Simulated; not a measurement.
**ScAl: one atom moved over a plane**

This session takes ScAl and sets out to map the energy of atom 1 (Sc) over a plane.

Method: DFT r2SCAN, scalar-relativistic, plane waves, PAW.

1 further run of the same task is left out (set aside as unsound or not needed).

## 1. The starting structure

The structure is cubic, space group Pm-3m (No. 221). Conventional cell: a = 3.370 Å, b = 3.370 Å, c = 3.370 Å, α = 90.00°, β = 90.00°, γ = 90.00°. Sc (site symmetry m-3m) is surrounded by 8 Al at 2.92 Å. Around Al (site symmetry m-3m) lie 8 Sc at 2.92 Å.

Structure file:

```cif
data_structure
_symmetry_space_group_name_H-M 'P 1'
_symmetry_Int_Tables_number 1
_cell_length_a 3.3703
_cell_length_b 3.3703
_cell_length_c 3.3703
_cell_angle_alpha 90.000
_cell_angle_beta 90.000
_cell_angle_gamma 90.000
_cell_volume 38.28
loop_
_atom_site_label
_atom_site_type_symbol
_atom_site_fract_x
_atom_site_fract_y
_atom_site_fract_z
_atom_site_occupancy
Sc1 Sc 0.50000 0.50000 0.50000 1
Al1 Al 0.00000 0.00000 0.00000 1
```

It goes back to an entry of the Materials Project, which need not be the stable form.

The cell is taken as given, not relaxed at this level.

## 2. Zero of energy

Reference values: F = -2681.9689 eV; pressure -0.02 GPa; largest force 0.000 eV/Å; gap on the mesh none (metal). It was computed beforehand with the settings of the runs below.

## 3. The scan: one atom moved over a plane

Atom 1 (Sc) is moved by p along (1.000, 0.000, 0.000) and q along (0.000, 1.000, 0.000) (Å), all else fixed; its images in the other cells move with it. Points alike by symmetry are run once.

## 4. At p = -0.600, q = -0.600

input.yaml

```yaml
crystal:
  lattice:
    - [3.37034897, 0.0, 0.0]
    - [0.0, 3.37034897, 0.0]
    - [0.0, 0.0, 3.37034897]
  atoms:
    - { symbol: Sc, position: [0.3219768916, 0.3219768916, 0.5] }
    - { symbol: Al, position: [0.0, 0.0, 0.0] }
basis:
  ecutwfc: 500
kpoints:
  mp_grid: { grid: [14, 14, 14] }
hamiltonian:
  xc: r2scan
scf:
  occupations: { method: gaussian, width: 0.15 }
output:
  forces: true
  stress: true
  eigenvalues: true
```

The run is started by

```sh
> dft run input.yaml --threads 1 --pin off --max-ram 2560MiB --backend cpu --events-out ev --progress --plain --runs-dir out
```

Standard output (excerpt; [...] marks lines left out):

```text
Warning: RAYON_NUM_THREADS=1 ignored (pool sized by the plan → 1); use --threads N
[...]
Pseudopotentials: kind: paw
Pseudopotential: Sc, paw, valence charge 11, recommended cutoff 500 eV (meta_gga), Sc.paw
Pseudopotential: Al, paw, valence charge 3, recommended cutoff 500 eV (meta_gga), Al.paw
Functional definition: r2SCAN
[...]
Crystal: 2 atoms, lattice volume = 38.285 Å³
Basis set: ecut = 500 eV, 949 PW (Γ), exchange–correlation on 100×100×100 points (64 copies of the dense FFT grid, shifted against one another)
Bands: 11, of which v1, the nominal top of the filled ones, is band 7 counted from 1 (6 counted from 0)
Symmetry: 4 space group operations
Space group: Amm2 (ITA 38), of the structure as read, at distance tolerance 3.4e-5 Å
k-points: 456 of 2744 (time reversal used)
[...]
SCF iter   1: F=—  HF=-2679.505754 eV  |F-HF|=—  |Δ(HF+E_count)|=         —  Δρ=8.56e-3  dr2=2.49e-2  dr2_τ=1.95e-2  ethr=1.77e-3  ⟨swp⟩=5.0  Hψ=28289  notcnv=0
[...]
SCF iter   6: F=-2679.566677 eV  HF=-2679.566677 eV  |F-HF|=3.88e-8  |Δ(HF+E_count)|=   3.06e-6  Δρ=9.71e-6  dr2=3.58e-8  dr2_τ=1.32e-9  ethr=7.14e-10  ⟨swp⟩=6.1  Hψ=24708  notcnv=0
[...]
SCF converged after 6 iterations
Free energy (F): -2679.566677 eV
[...]
E sigma→0 (E₀):  -2679.564320 eV
Entropy (-TS):   -0.004714 eV (-2.357 meV/atom)
Fermi energy:    9.383424 eV
[...]
--- Forces (eV/Å), atoms counted from 1 ---
  atom   1  Sc     4.71612687     4.71612687     0.00000000
  atom   2  Al    -4.71630815    -4.71630815     0.00000000
[...]
--- Stress (GPa, compression-positive) ---
       14.713951      18.008136       0.000000
       18.008136      14.713951       0.000000
        0.000000       0.000000      30.640399
  P = ⅓ Tr σ = 20.0228 GPa (200.228 kbar)
--- Band table (eV; the first three rows and the last of 456) ---
  k-point 0: bands = ["-41.8214", "-19.5489", "-19.5416", "-19.3940", "0.8458", "8.2226", "8.4336", "11.3092", "12.3725", "12.7450", "14.4919"]
[...]
```

Run time: 85 s. Hardware: 1 thread of Intel Xeon at 2.50GHz (Skylake/Cascade Lake), shared host; peak memory 0.67 GiB.

## 5. p = -0.600, q = 0.000

Edit input.yaml of step 4 so:

```diff
@@ -6,3 +6,3 @@
   atoms:
-    - { symbol: Sc, position: [0.3219768916, 0.3219768916, 0.5] }
+    - { symbol: Sc, position: [0.3219768916, 0.5, 0.5] }
     - { symbol: Al, position: [0.0, 0.0, 0.0] }
```

The run is started by

```sh
> dft run input.yaml --threads 1 --pin off --max-ram 2560MiB --backend cpu --events-out ev --progress --plain --runs-dir out
```

Standard output (excerpt; [...] marks lines left out):

```text
Warning: RAYON_NUM_THREADS=1 ignored (pool sized by the plan → 1); use --threads N
[...]
[... 4 set-up lines as earlier in the session ...]
[...]
Crystal: 2 atoms, lattice volume = 38.285 Å³
Basis set: ecut = 500 eV, 949 PW (Γ), exchange–correlation on 100×100×100 points (64 copies of the dense FFT grid, shifted against one another)
Bands: 11, of which v1, the nominal top of the filled ones, is band 7 counted from 1 (6 counted from 0)
Symmetry: 8 space group operations
Space group: P4mm (ITA 99), of the structure as read, at distance tolerance 3.4e-5 Å
k-points: 288 of 2744 (time reversal used)
[...]
SCF iter   1: F=—  HF=-2680.997108 eV  |F-HF|=—  |Δ(HF+E_count)|=         —  Δρ=7.98e-3  dr2=2.09e-2  dr2_τ=1.29e-2  ethr=1.77e-3  ⟨swp⟩=5.0  Hψ=16993  notcnv=0
[...]
SCF iter   6: F=-2681.040051 eV  HF=-2681.040051 eV  |F-HF|=3.92e-9  |Δ(HF+E_count)|=   8.32e-7  Δρ=9.67e-6  dr2=3.21e-8  dr2_τ=1.77e-9  ethr=7.14e-10  ⟨swp⟩=5.1  Hψ=14817  notcnv=0
[...]
SCF converged after 6 iterations
Free energy (F): -2681.040051 eV
[...]
E sigma→0 (E₀):  -2681.036577 eV
Entropy (-TS):   -0.006948 eV (-3.474 meV/atom)
Fermi energy:    9.580720 eV
[...]
--- Forces (eV/Å), atoms counted from 1 ---
  atom   1  Sc     2.94755154     0.00000000     0.00000000
  atom   2  Al    -2.94777239    -0.00000000     0.00000000
[...]
--- Stress (GPa, compression-positive) ---
        3.804551       0.000000       0.000000
        0.000000      11.773163       0.000000
        0.000000       0.000000      11.773163
  P = ⅓ Tr σ = 9.1170 GPa (91.170 kbar)
--- Band table (eV; the first three rows and the last of 288) ---
  k-point 0: bands = ["-41.8373", "-19.4829", "-19.4543", "-19.4543", "0.7274", "8.7147", "8.7213", "12.2930", "12.2930", "12.3682", "14.1058"]
[...]
```

Wall time 56 s (1 thread of Intel Xeon at 2.50GHz (Skylake/Cascade Lake), shared host); peak memory 0.56 GiB.

## 6. Point p = -0.600, q = -0.300

Edit input.yaml of step 5 so:

```diff
@@ -6,3 +6,3 @@
   atoms:
-    - { symbol: Sc, position: [0.3219768916, 0.5, 0.5] }
+    - { symbol: Sc, position: [0.3219768916, 0.4109884458, 0.5] }
     - { symbol: Al, position: [0.0, 0.0, 0.0] }
```

The run is started by

```sh
> dft run input.yaml --threads 1 --pin off --max-ram 2560MiB --backend cpu --events-out ev --progress --plain --runs-dir out
```

Standard output (excerpt; [...] marks lines left out):

```text
Warning: RAYON_NUM_THREADS=1 ignored (pool sized by the plan → 1); use --threads N
[...]
[... 4 set-up lines as earlier in the session ...]
[...]
Crystal: 2 atoms, lattice volume = 38.285 Å³
Basis set: ecut = 500 eV, 949 PW (Γ), exchange–correlation on 100×100×100 points (64 copies of the dense FFT grid, shifted against one another)
Bands: 11, of which v1, the nominal top of the filled ones, is band 7 counted from 1 (6 counted from 0)
Symmetry: 2 space group operations
Space group: Pm (ITA 6), of the structure as read, at distance tolerance 3.4e-5 Å
k-points: 800 of 2744 (time reversal used)
[...]
SCF iter   1: F=—  HF=-2680.614555 eV  |F-HF|=—  |Δ(HF+E_count)|=         —  Δρ=8.07e-3  dr2=2.11e-2  dr2_τ=1.46e-2  ethr=1.77e-3  ⟨swp⟩=5.0  Hψ=47709  notcnv=0
[...]
SCF iter   6: F=-2680.662380 eV  HF=-2680.662380 eV  |F-HF|=4.30e-9  |Δ(HF+E_count)|=   1.22e-6  Δρ=9.98e-6  dr2=3.61e-8  dr2_τ=1.57e-9  ethr=7.14e-10  ⟨swp⟩=5.3  Hψ=42098  notcnv=0
[...]
SCF converged after 6 iterations
Free energy (F): -2680.662380 eV
[...]
E sigma→0 (E₀):  -2680.659076 eV
Entropy (-TS):   -0.006608 eV (-3.304 meV/atom)
Fermi energy:    9.516641 eV
[...]
--- Forces (eV/Å), atoms counted from 1 ---
  atom   1  Sc     3.39618977     2.50143382     0.00000000
  atom   2  Al    -3.39641003    -2.50144848     0.00000000
[...]
--- Stress (GPa, compression-positive) ---
        6.673756       9.571737       0.000000
        9.571729      13.149023       0.000000
        0.000000       0.000000      16.472317
  P = ⅓ Tr σ = 12.0984 GPa (120.984 kbar)
--- Band table (eV; the first three rows and the last of 800) ---
  k-point 0: bands = ["-41.8212", "-19.5003", "-19.4628", "-19.4195", "0.7601", "8.5765", "8.6317", "11.8036", "12.3470", "12.7006", "14.1999"]
[...]
```

Run time: 2.4 min. Hardware: 1 thread of Intel Xeon at 2.50GHz (Skylake/Cascade Lake), shared host; peak memory 0.88 GiB.

## 7. At p = -0.300, q = 0.000

Edit input.yaml of step 6 so:

```diff
@@ -6,3 +6,3 @@
   atoms:
-    - { symbol: Sc, position: [0.3219768916, 0.4109884458, 0.5] }
+    - { symbol: Sc, position: [0.4109884458, 0.5, 0.5] }
     - { symbol: Al, position: [0.0, 0.0, 0.0] }
```

The run is started by

```sh
> dft run input.yaml --threads 1 --pin off --max-ram 2560MiB --backend cpu --events-out ev --progress --plain --runs-dir out
```

Standard output (excerpt; [...] marks lines left out):

```text
[...]
SCF converged after 6 iterations
Free energy (F): -2681.729663 eV
[...]
E sigma→0 (E₀):  -2681.725564 eV
Entropy (-TS):   -0.008197 eV (-4.098 meV/atom)
Fermi energy:    9.690950 eV
[...]
--- Forces (eV/Å), atoms counted from 1 ---
  atom   1  Sc     1.58318224     0.00000000     0.00000000
  atom   2  Al    -1.58328506    -0.00000000     0.00000000
[...]
--- Stress (GPa, compression-positive) ---
        1.322435       0.000000       0.000000
        0.000000       2.978183       0.000000
        0.000000       0.000000       2.978183
  P = ⅓ Tr σ = 2.4263 GPa (24.263 kbar)
--- Band table (eV; the first three rows and the last of 288) ---
  k-point 0: bands = ["-41.8971", "-19.5037", "-19.4961", "-19.4961", "0.6919", "8.9060", "8.9321", "12.5013", "12.5013", "12.5873", "13.7837"]
[...]
```

Wall time 52 s (1 thread of Intel Xeon at 2.50GHz (Skylake/Cascade Lake), shared host); peak memory 0.56 GiB.

## 8. p = -0.300, q = -0.300

Edit input.yaml of step 7 so:

```diff
@@ -6,3 +6,3 @@
   atoms:
-    - { symbol: Sc, position: [0.4109884458, 0.5, 0.5] }
+    - { symbol: Sc, position: [0.4109884458, 0.4109884458, 0.5] }
     - { symbol: Al, position: [0.0, 0.0, 0.0] }
@@ -20 +20,5 @@
   eigenvalues: true
+  write_density: true
+  write_potential: true
+  elf: true
+  volumetric_format: npy
```

The run is started by

```sh
> dft run input.yaml --threads 1 --pin off --max-ram 2560MiB --backend cpu --events-out ev --progress --plain --runs-dir out
```

Standard output (excerpt; [...] marks lines left out):

```text
Warning: RAYON_NUM_THREADS=1 ignored (pool sized by the plan → 1); use --threads N
[...]
[... 4 set-up lines as earlier in the session ...]
[...]
Crystal: 2 atoms, lattice volume = 38.285 Å³
Basis set: ecut = 500 eV, 949 PW (Γ), exchange–correlation on 100×100×100 points (64 copies of the dense FFT grid, shifted against one another)
Bands: 11, of which v1, the nominal top of the filled ones, is band 7 counted from 1 (6 counted from 0)
[... 2 set-up lines as earlier in the session ...]
k-points: 456 of 2744 (time reversal used)
[...]
SCF iter   1: F=—  HF=-2681.416630 eV  |F-HF|=—  |Δ(HF+E_count)|=         —  Δρ=7.85e-3  dr2=2.01e-2  dr2_τ=1.11e-2  ethr=1.77e-3  ⟨swp⟩=5.0  Hψ=26682  notcnv=0
[...]
SCF iter   6: F=-2681.455012 eV  HF=-2681.455012 eV  |F-HF|=1.41e-9  |Δ(HF+E_count)|=   4.65e-7  Δρ=6.42e-6  dr2=9.68e-9  dr2_τ=1.22e-9  ethr=7.14e-10  ⟨swp⟩=8.1  Hψ=31323  notcnv=0
[...]
SCF converged after 6 iterations
Free energy (F): -2681.455012 eV
[...]
E sigma→0 (E₀):  -2681.451023 eV
Entropy (-TS):   -0.007978 eV (-3.989 meV/atom)
Fermi energy:    9.635521 eV
[...]
--- Forces (eV/Å), atoms counted from 1 ---
  atom   1  Sc     1.81742689     1.81742689     0.00000000
  atom   2  Al    -1.81750092    -1.81750092     0.00000000
[...]
--- Stress (GPa, compression-positive) ---
        4.346588       5.138599       0.000000
        5.138599       4.346588       0.000000
        0.000000       0.000000       6.421408
  P = ⅓ Tr σ = 5.0382 GPa (50.382 kbar)
--- Band table (eV; the first three rows and the last of 456) ---
  k-point 0: bands = ["-41.8723", "-19.5057", "-19.4819", "-19.4649", "0.7100", "8.8214", "8.8281", "12.1758", "12.4540", "12.7350", "13.8793"]
[...]
```

Run time: 1.8 min. Hardware: 1 thread of Intel Xeon at 2.50GHz (Skylake/Cascade Lake), shared host; peak memory 0.66 GiB.

Axes a, b and c in the maps are those of this run's conventional cell (a, b, c = 3.370, 4.766, 4.766 Å).

Density in a lattice plane of the grid's cell (edges 3.37 and 4.77 Å, at 0.000 of the third edge), which holds Sc and Al.

Values in e/Å³, 12 rows by 8 columns:
```
0.07 0.11 0.20 0.18 0.16 0.18 0.20 0.11
0.15 0.17 0.17 0.14 0.13 0.14 0.17 0.17
0.15 0.14 0.12 0.11 0.10 0.11 0.12 0.14
0.11 0.11 0.10 0.11 0.13 0.11 0.10 0.11
0.10 0.10 0.15 0.51 0.97 0.51 0.15 0.10
0.10 0.12 0.46 3.23 5.59 3.23 0.46 0.12
0.13 0.16 0.90 5.63 7.34 5.63 0.90 0.16
0.18 0.20 0.58 3.68 6.15 3.68 0.58 0.20
0.25 0.24 0.27 0.72 1.36 0.72 0.27 0.24
0.24 0.25 0.24 0.22 0.23 0.22 0.24 0.25
0.08 0.14 0.24 0.22 0.20 0.22 0.24 0.14
0.06 0.08 0.22 0.21 0.19 0.21 0.22 0.08
```
Columns run along the first of these edges and rows up along the second, over one cell in 8 and 12 even steps from the bottom left corner. Atoms in the plane (fractional): Sc at (0.50, 0.41), Al at (0.00, 0.00).

ELF in the same plane.

Ten even steps from ' ' (0.01) to '@' (0.79):
```
::..  --%%@@@@@@@@@@@@@@%%--  ..
    ..==%%@@@@@@@@@@@@@@%%==..  
::::==**##%%%%%%%%%%%%%%##**==::
++++****####**********####****++
********++++==------==++++******
**++++==--::..........::--==++++
++==--::..      ..      ..::--==
----::..  ..::==++==::..  ..::--
--::..  ..==##%%@@%%##==..  ..::
::::    --%%@@%%##%%@@%%--    ::
--::....++@@%%==::==%%@@++....::
++--....**@@%%--  --%%@@**....--
##++::..==%%%%**==**%%%%==..::++
%%##==..::++%%%%%%%%%%++::..==##
@@@@##--....==**##**==....--##@@
@@%%%%**--......::......--**%%%%
++++******==--::::::--==******++
....::++######**++**######++::..
::..  --%%@@@@%%%%%%@@@@%%--  ..
--::  ::%%@@@@@@@@@@@@@@%%::  ::
```
Columns run along the first of these edges and rows up along the second, over one cell in 16 and 20 even steps from the bottom left corner. Atoms in the plane (fractional): Sc at (0.50, 0.41), Al at (0.00, 0.00).

Both are smooth fields of the valence electrons: close to the nuclei they are not physical.

The highest ELF values outside the cores: 0.83 beside Al, off the lines to its neighbours, 1.1 Å from Al.

## 9. The scan collected

Energy above the undisturbed cell in eV/cell; points alike by symmetry are filled in, and a dash was not computed:

| p \ q | -0.600 | -0.300 | 0.000 | 0.300 | 0.600 |
| --- | --- | --- | --- | --- | --- |
| -0.600 | 2.402 | 1.307 | 0.929 | 1.307 | 2.402 |
| -0.300 | 1.307 | 0.514 | 0.239 | 0.514 | 1.307 |
| 0.000 | 0.929 | 0.239 | 0.000 | 0.239 | 0.929 |
| 0.300 | 1.307 | 0.514 | 0.239 | 0.514 | 1.307 |
| 0.600 | 2.402 | 1.307 | 0.929 | 1.307 | 2.402 |

Pressure in GPa:

```csv
p \ q,-0.600,-0.300,0.000,0.300,0.600
-0.600,20.0,12.1,9.1,12.1,20.0
-0.300,12.1,5.0,2.4,5.0,12.1
0.000,9.1,2.4,0.0,2.4,9.1
0.300,12.1,5.0,2.4,5.0,12.1
0.600,20.0,12.1,9.1,12.1,20.0
```

## 10. Results

```
                         quantity                                       value
                    highest point  2.402 eV/cell at (p, q) = (-0.600, -0.600)
lowest point away from the origin            0.239 eV/cell at (-0.300, 0.000)
```

What this shows: No computed point lies below the origin. 
